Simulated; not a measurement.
**C₃H₇In: a short trajectory**

Aim: follow C₃H₇In for 50 steps with a Nosé-Hoover thermostat (700 K) and see how far bonds stretch and how energy moves between motion and potential.

Method: PBE/def2-SVP with D3(BJ) with three-body dispersion; program: unnamed code, Gaussian basis.

## 1. The relaxed structure

An earlier PBE0-D4 in a triple-zeta def2 set relaxation fixed the geometry. In takes the def2 core potential; no spin-orbit term is included.

SMILES `C=C[CH2][InH2]`, 11 atoms, charge 0, spin multiplicity 1.

Atoms are counted from 1 here; the program's logs count them from 0.

Bond lengths: C1–C2 1.350 Å, C1–H5 1.086 Å, C1–H6 1.082 Å, C2–C3 1.465 Å, C2–H7 1.089 Å, C3–In4 2.207 Å, C3–H8 1.088 Å, C3–H9 1.085 Å, In4–H10 1.715 Å, In4–H11 1.716 Å. Angles: C2–C1–H5 121.6°, C2–C1–H6 121.1°, H5–C1–H6 117.2°, C1–C2–C3 126.1°, C1–C2–H7 117.2°, C3–C2–H7 116.1°, C2–C3–In4 85.1°, C2–C3–H8 115.2°, C2–C3–H9 115.0°, In4–C3–H8 108.1°, In4–C3–H9 118.1°, H8–C3–H9 112.6°, C3–In4–H10 118.6°, C3–In4–H11 112.8°, H10–In4–H11 128.2°.

## 2. The run

in.yaml

```yaml
crystal:
  periodic: [false, false, false]
  atoms:
    - {symbol: C, position_ang: [-0.488622, 1.455761, 0.030280]}
    - {symbol: C, position_ang: [0.114410, 0.516518, 0.789641]}
    - {symbol: C, position_ang: [-0.258522, -0.898108, 0.869651]}
    - {symbol: In, position_ang: [0.569878, -1.038227, -1.171640]}
    - {symbol: H, position_ang: [-1.429071, 1.259591, -0.476061]}
    - {symbol: H, position_ang: [-0.088704, 2.458967, -0.038824]}
    - {symbol: H, position_ang: [1.046206, 0.795872, 1.280061]}
    - {symbol: H, position_ang: [-1.326230, -1.098990, 0.815731]}
    - {symbol: H, position_ang: [0.230928, -1.457585, 1.659509]}
    - {symbol: H, position_ang: [2.272124, -0.978867, -1.372904]}
    - {symbol: H, position_ang: [-0.642397, -1.014921, -2.385463]}
basis:
  gaussian: {orbitals: def2-SVP}
hamiltonian: {xc: {name: PBE}, dispersion: d3bjatm}
md: {timestep: 0.5 fs, n_steps: 50, ensemble: nvt_nose_hoover, temperature: 700, initial_velocities: maxwell_boltzmann, seed: 915}
```

Started as:

```sh
$ dft run in.yaml --threads 4 --pin off --events-out ev --progress --plain --max-ram 10444MiB
```

Log, cut to the lines that bear on the results:

```text
Functional definition: PBE
  name "PBE"
  cite "Perdew, Burke & Ernzerhof, Phys. Rev. Lett. 77, 3865 (1996) doi:10.1103/PhysRevLett.77.3865"
  parent pbe
[...]
1196 factors; their error is unknown
[...]
mean field -8390.31528473 eV, -308.3383995540 hartree, gradient 3.3e-5 eV, S^2 0.000000; 0 other end points of the search recorded, 0 dependent functions left out
[...]
reference -8390.31533342 eV, -308.3384013432 hartree; 23, 23 occupied and 80, 80 virtual orbitals, 1196 factors
md step     0: t =     0.00 fs  T =   700.0 K  F+E_penalty+E_count = -8390.53804864 eV  E_kin = 0.814338 eV  conserved = -8389.72371065 eV  (28 SCF iters)
[...]
md step    12: t =     6.00 fs  T =   314.3 K  F+E_penalty+E_count = -8390.08544724 eV  E_kin = 0.365598 eV  conserved = -8389.72018607 eV  (32 SCF iters)
[...]
md step    24: t =    12.00 fs  T =   368.8 K  F+E_penalty+E_count = -8390.14812980 eV  E_kin = 0.428994 eV  conserved = -8389.72103682 eV  (31 SCF iters)
[...]
md step    36: t =    18.00 fs  T =   330.1 K  F+E_penalty+E_count = -8390.09866471 eV  E_kin = 0.383978 eV  conserved = -8389.71975185 eV  (30 SCF iters)
[...]
md step    48: t =    24.00 fs  T =   224.8 K  F+E_penalty+E_count = -8389.97043806 eV  E_kin = 0.261537 eV  conserved = -8389.71891672 eV  (32 SCF iters)
[...]
md step    49: t =    24.50 fs  T =   229.0 K  F+E_penalty+E_count = -8389.97601518 eV  E_kin = 0.266353 eV  conserved = -8389.71995415 eV  (32 SCF iters)
[...]
md step    50: t =    25.00 fs  T =   251.2 K  F+E_penalty+E_count = -8390.00304625 eV  E_kin = 0.292248 eV  conserved = -8389.72139236 eV  (31 SCF iters)
Total energy: -8390.00309333 eV, -308.3269267316 hartree
Atom 0 at    -0.504004     1.379624    -0.031201 Å, force     0.781967    -1.288448     0.822251 eV/Å
Atom 1 at     0.143502     0.451220     0.745211 Å, force    -0.687402     1.123313     0.566423 eV/Å
Atom 2 at    -0.309413    -0.884333     0.998047 Å, force     0.893871    -1.240034    -0.163611 eV/Å
Atom 3 at     0.571515    -1.022742    -1.173060 Å, force    -0.013980    -0.107994    -0.752041 eV/Å
Atom 4 at    -1.464948     1.136882    -0.403929 Å, force    -1.407131    -0.115791    -0.742983 eV/Å
Atom 5 at    -0.006491     2.247511    -0.332552 Å, force     0.715763     2.045637    -0.410140 eV/Å
Atom 6 at     1.071200     0.751205     1.265613 Å, force     0.232933    -0.083625    -0.317010 eV/Å
Atom 7 at    -1.333316    -1.277290     0.924178 Å, force    -0.199497     0.430157     0.057599 eV/Å
Atom 8 at     0.347712    -1.382683     1.724533 Å, force    -0.256255    -0.456186     0.101781 eV/Å
Atom 9 at     2.337508    -1.460931    -1.390214 Å, force    -0.759337     0.346351     0.091672 eV/Å
Atom 10 at    -0.632208    -0.293304    -2.411731 Å, force     0.699068    -0.653380     0.746059 eV/Å
Dipole moment:    -0.014425    -0.019577     0.154041 e Å
```

Run time: 52 s. Hardware: 4 threads of Arm Neoverse V1, shared host.

## 3. Frames and traces

Every 4 steps, with energies from the start:

| time (fs) | T (K) | potential (meV) | conserved (meV) | In4–H11 (Å) |
| --- | --- | --- | --- | --- |
| 0.0 | 700 | 0.0 | 0.00 | 1.716 |
| 2.0 | 535 | 196.3 | 4.23 | 1.798 |
| 4.0 | 523 | 206.8 | 0.72 | 1.861 |
| 6.0 | 314 | 452.6 | 3.53 | 1.886 |
| 8.0 | 234 | 547.4 | 4.17 | 1.866 |
| 10.0 | 405 | 345.1 | 1.25 | 1.807 |
| 12.0 | 369 | 389.9 | 2.67 | 1.725 |
| 14.0 | 371 | 388.2 | 2.37 | 1.651 |
| 16.0 | 398 | 357.2 | 1.89 | 1.622 |
| 18.0 | 330 | 439.4 | 3.96 | 1.654 |
| 20.0 | 472 | 273.1 | 1.82 | 1.728 |
| 22.0 | 451 | 299.4 | 0.81 | 1.808 |
| 24.0 | 225 | 567.6 | 4.79 | 1.862 |

Positions (Å) and forces (eV/Å) at 25.0 fs:

```xyz
11

C    -0.504    1.380   -0.031    0.782   -1.288    0.822
C     0.144    0.451    0.745   -0.687    1.123    0.566
C    -0.309   -0.884    0.998    0.894   -1.240   -0.164
In    0.572   -1.023   -1.173   -0.014   -0.108   -0.752
H    -1.465    1.137   -0.404   -1.407   -0.116   -0.743
H    -0.006    2.248   -0.333    0.716    2.046   -0.410
H     1.071    0.751    1.266    0.233   -0.084   -0.317
H    -1.333   -1.277    0.924   -0.199    0.430    0.058
H     0.348   -1.383    1.725   -0.256   -0.456    0.102
H     2.338   -1.461   -1.390   -0.759    0.346    0.092
H    -0.632   -0.293   -2.412    0.699   -0.653    0.746
```

## 4. What came out

| quantity | value |
| --- | --- |
| length | 50 steps of 0.5 fs |
| temperature, first and last frame | 700, 251 K |
| temperature, second half | mean 371 K, from 225 to 515 K |
| swing of the potential | 568 meV |
| largest change of the conserved energy | 4.79 meV |
| range of In4–H11 | 1.622 to 1.886 Å |

What this shows: From 700 K at the start the temperature swings between 219 and 700 K: with 11 atoms it has no steady value yet; starting near a minimum, about half of the kinetic energy flows into the potential. The conserved energy moves by 4.79 meV, 0.8 % of the potential's swing, so the step is short enough for this stretch. In4–H11 swings most, by 0.26 Å; no bond breaks. A run of 25 fs gives no averages.
